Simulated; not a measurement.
**CHGeSi (quartet): correlated methods under varied settings at a displaced geometry (v1)**

Aim: run CHGeSi (quartet) at one geometry under a spread of methods and options, and see what each costs and gives.

Computed with an electronic-structure code, Gaussian basis. Level: the settings change from run to run.

42 further runs of the same task are left out: 29 that didn't finish, 13 set aside as unsound or not needed.

### Step 1. What is computed

The geometry is a PBE0/def2-TZVP stationary point (not a proven minimum) with its atoms shifted at random (size 0.040 Å). No spin-orbit coupling is included. The filled d shell of Ge may be among the frozen orbitals whatever the setting's name suggests; the logs give the count.

4 atoms, charge 0, spin multiplicity 4.

Atoms are counted from 1 here; the program's logs count them from 0.

Bond lengths: C1–Si2 1.696 Å, C1–H4 1.053 Å, Si2–Ge3 2.362 Å. Angles: Si2–C1–H4 176.5°, C1–Si2–Ge3 177.7°.

### Step 2. CASSCF(5,6)/STO-3G

in.yaml reads:

```yaml
crystal:
  periodic: [false, false, false]
  atoms:
    - {symbol: C, position_ang: [0.002337, -0.001845, 1.175343]}
    - {symbol: Si, position_ang: [0.001504, -0.017987, -0.520508]}
    - {symbol: Ge, position_ang: [0.049468, 0.041323, -2.881263]}
    - {symbol: H, position_ang: [-0.053309, -0.021491, 2.226429]}
basis:
  gaussian: {orbitals: STO-3G}
magnetization: {spin_polarized: false, initial_magnetization: 3}
correlation: {active_space: {window: {electrons: 5, orbitals: 6}}}
```

On the command line:

```
$ dft run in.yaml --threads 1 --pin off --events-out ev --progress --plain --max-ram 2393MiB
```

Standard output:

```text
Functional definition: HF
  name "HF"
  cite "Fock, Z. Phys. 61, 126 (1930) doi:10.1007/BF01340294"
  parent pbe
  exchange = exact_x
  correlation = 0
345 factors; integrals over basis functions are off by at most 2.5e-5 eV
mean field evaluation 1: about -64627.2208 eV, gradient 1.4e1 eV
mean field evaluation 2: about -64627.2329 eV, gradient 1.4e1 eV
mean field evaluation 4: about -64628.2389 eV, gradient 3.0e0 eV
mean field evaluation 8: about -64628.3207 eV, gradient 6.3e-2 eV
mean field evaluation 16: about -64628.3202 eV, gradient 3.7e-4 eV
mean field evaluation 32: about -64628.3212 eV, gradient 2.4e-2 eV
mean field evaluation 64: about -64628.3213 eV, gradient 7.5e-3 eV
mean field evaluation 96: about -64628.3201 eV, gradient 1.1e-2 eV
mean field evaluation 128: about -64628.3214 eV, gradient 5.4e-3 eV
mean field -64628.32138771 eV, -2375.0470043488 hartree, gradient 2.6e-6 eV, S^2 3.750000; 7 other end points of the search recorded, 0 dependent functions left out
reference -64628.32138771 eV, -2375.0470043488 hartree; 28, 25 occupied and 5, 8 virtual orbitals, 345 factors
state -64630.04071544 eV, -2375.1101884774 hartree
Total energy: -64630.04071544 eV, -2375.1101884774 hartree
```

Run time: 16 s. Hardware: 1 thread of Intel Xeon at 2.50GHz, shared host.

From the report: 90 determinants; active occupations 1.83, 1.01, 0.99, 0.98, 0.16, 0.03.

### Step 3. CCSD(T)/cc-pVDZ

in.yaml: that of step 2 with these lines changed.

```diff
@@ -8,4 +8,6 @@
 basis:
-  gaussian: {orbitals: STO-3G}
+  gaussian: {orbitals: cc-pVDZ, point_charges: [{charge: -1.00, position_ang: [2.691, -0.435, -0.597]}]}
 magnetization: {spin_polarized: false, initial_magnetization: 3}
-correlation: {active_space: {window: {electrons: 5, orbitals: 6}}}
+hamiltonian: {xc: {name: B3LYP}}
+correlation: {method: ccsd_t, electrons: valence}
+scf: {lower_state_search: light}
```

Same command.

Standard output (excerpt; [...] marks lines left out):

```text
Functional definition: B3LYP
  name "B3LYP"
  cite "Stephens, Devlin, Chabalowski & Frisch, J. Phys. Chem. 98, 11623 (1994) doi:10.1021/j100096a001"
  cite "Becke, Phys. Rev. A 38, 3098 (1988) doi:10.1103/PhysRevA.38.3098"
  cite "Lee, Yang & Parr, Phys. Rev. B 37, 785 (1988) doi:10.1103/PhysRevB.37.785"
  cite "Vosko, Wilk & Nusair, Can. J. Phys. 58, 1200 (1980) doi:10.1139/p80-159"
[...]
691 factors; integrals over basis functions are off by at most 9.1e-4 eV
[...]
mean field -65445.57723366 eV, -2405.0806027315 hartree, gradient 5.8e-6 eV, S^2 3.750000; 4 other end points of the search recorded, 0 dependent functions left out
[...]
15 core orbitals not correlated: weight in the atoms' cores, before any rotation towards them, 1.000 or more for the frozen orbitals, at most 0.000 for the correlated occupied ones
reference -65377.17405401 eV, -2402.5668322446 hartree; 13, 10 occupied and 36, 39 virtual orbitals, 691 factors
second order -7.65994617 eV of doubles, -0.59336934 eV of singles
cycle   1  -8.34997824 eV  change   -1.1e-1 eV  update   1.0e-1
[...]
cycle  13  -8.75594359 eV  change   -1.5e-5 eV  update   2.6e-5
perturbative correction -0.42597922 eV, -0.0156544476 hartree
Total energy: -65386.35597682 eV, -2402.9042616841 hartree
```

Wall time 35 s (1 thread of Intel Xeon at 2.50GHz, shared host); peak memory 0.25 GiB.

From the report: correlation -9.1819 eV; T1 0.023; largest double amplitude 0.08. The orbitals are Kohn-Sham ones, so correlation energy and T1 don't compare with those on Hartree-Fock orbitals.

### Step 4. MP2 on UHF/STO-3G

in.yaml reads:

```yaml
crystal:
  periodic: [false, false, false]
  atoms:
    - {symbol: C, position_ang: [0.002337, -0.001845, 1.175343]}
    - {symbol: Si, position_ang: [0.001504, -0.017987, -0.520508]}
    - {symbol: Ge, position_ang: [0.049468, 0.041323, -2.881263]}
    - {symbol: H, position_ang: [-0.053309, -0.021491, 2.226429]}
basis:
  gaussian: {orbitals: STO-3G}
magnetization: {spin_polarized: true, initial_magnetization: 3}
correlation: {method: mp2, electrons: outside_noble_gas}
```

The command is unchanged.

Standard output (excerpt; [...] marks lines left out):

```text
Functional definition: HF
  name "HF"
  cite "Fock, Z. Phys. 61, 126 (1930) doi:10.1007/BF01340294"
  parent pbe
[...]
345 factors; integrals over basis functions are off by at most 2.5e-5 eV
[...]
mean field -64629.39909482 eV, -2375.0866093546 hartree, gradient 2.4e-10 eV, S^2 4.279665; 11 other end points of the search recorded, 0 dependent functions left out
20 core orbitals not correlated, not the lowest: weight in the atoms' cores, before any rotation towards them, 0.677 or more for the frozen orbitals, at most 0.312 for the correlated occupied ones
reference -64629.39909482 eV, -2375.0866093546 hartree; 8, 5 occupied and 5, 8 virtual orbitals, 345 factors
second order -1.81812215 eV of doubles, -0.00000000 eV of singles
Total energy: -64631.21721697 eV, -2375.1534241113 hartree
```

It took 20 s on 1 thread of Intel Xeon at 2.50GHz, shared host.

From the report: ⟨S²⟩ of the determinant 4.280 (pure quartet: 3.75). The determinant is far from a pure spin state, so its energy mixes those of several spin states (harmless only where they are near-degenerate, as at dissociation).

### Step 5. The runs in one table

```tsv
level	correlated	functions	energy (eV)	time
CASSCF(5,6)/STO-3G		33	-64630.0407	16 s
CCSD(T)/cc-pVDZ (beside a point charge, on B3LYP orbitals)	valence	64	-65386.3560	35 s
MP2 on UHF/STO-3G	outside noble gas	33	-64631.2172	20 s
```

### Step 6. Outcome

| quantity | value |
| --- | --- |
| runs | 3 |
| quickest | CASSCF(5,6)/STO-3G, 16 s |
| slowest | CCSD(T)/cc-pVDZ (beside a point charge, on B3LYP orbitals), 35 s |

In words: Total energies in different bases, with other cores or another treatment of relativity can't be set against each other. CCSD(T)/cc-pVDZ (beside a point charge, on B3LYP orbitals) took 2 times as long as CASSCF(5,6)/STO-3G; the jobs differ in more than the method.
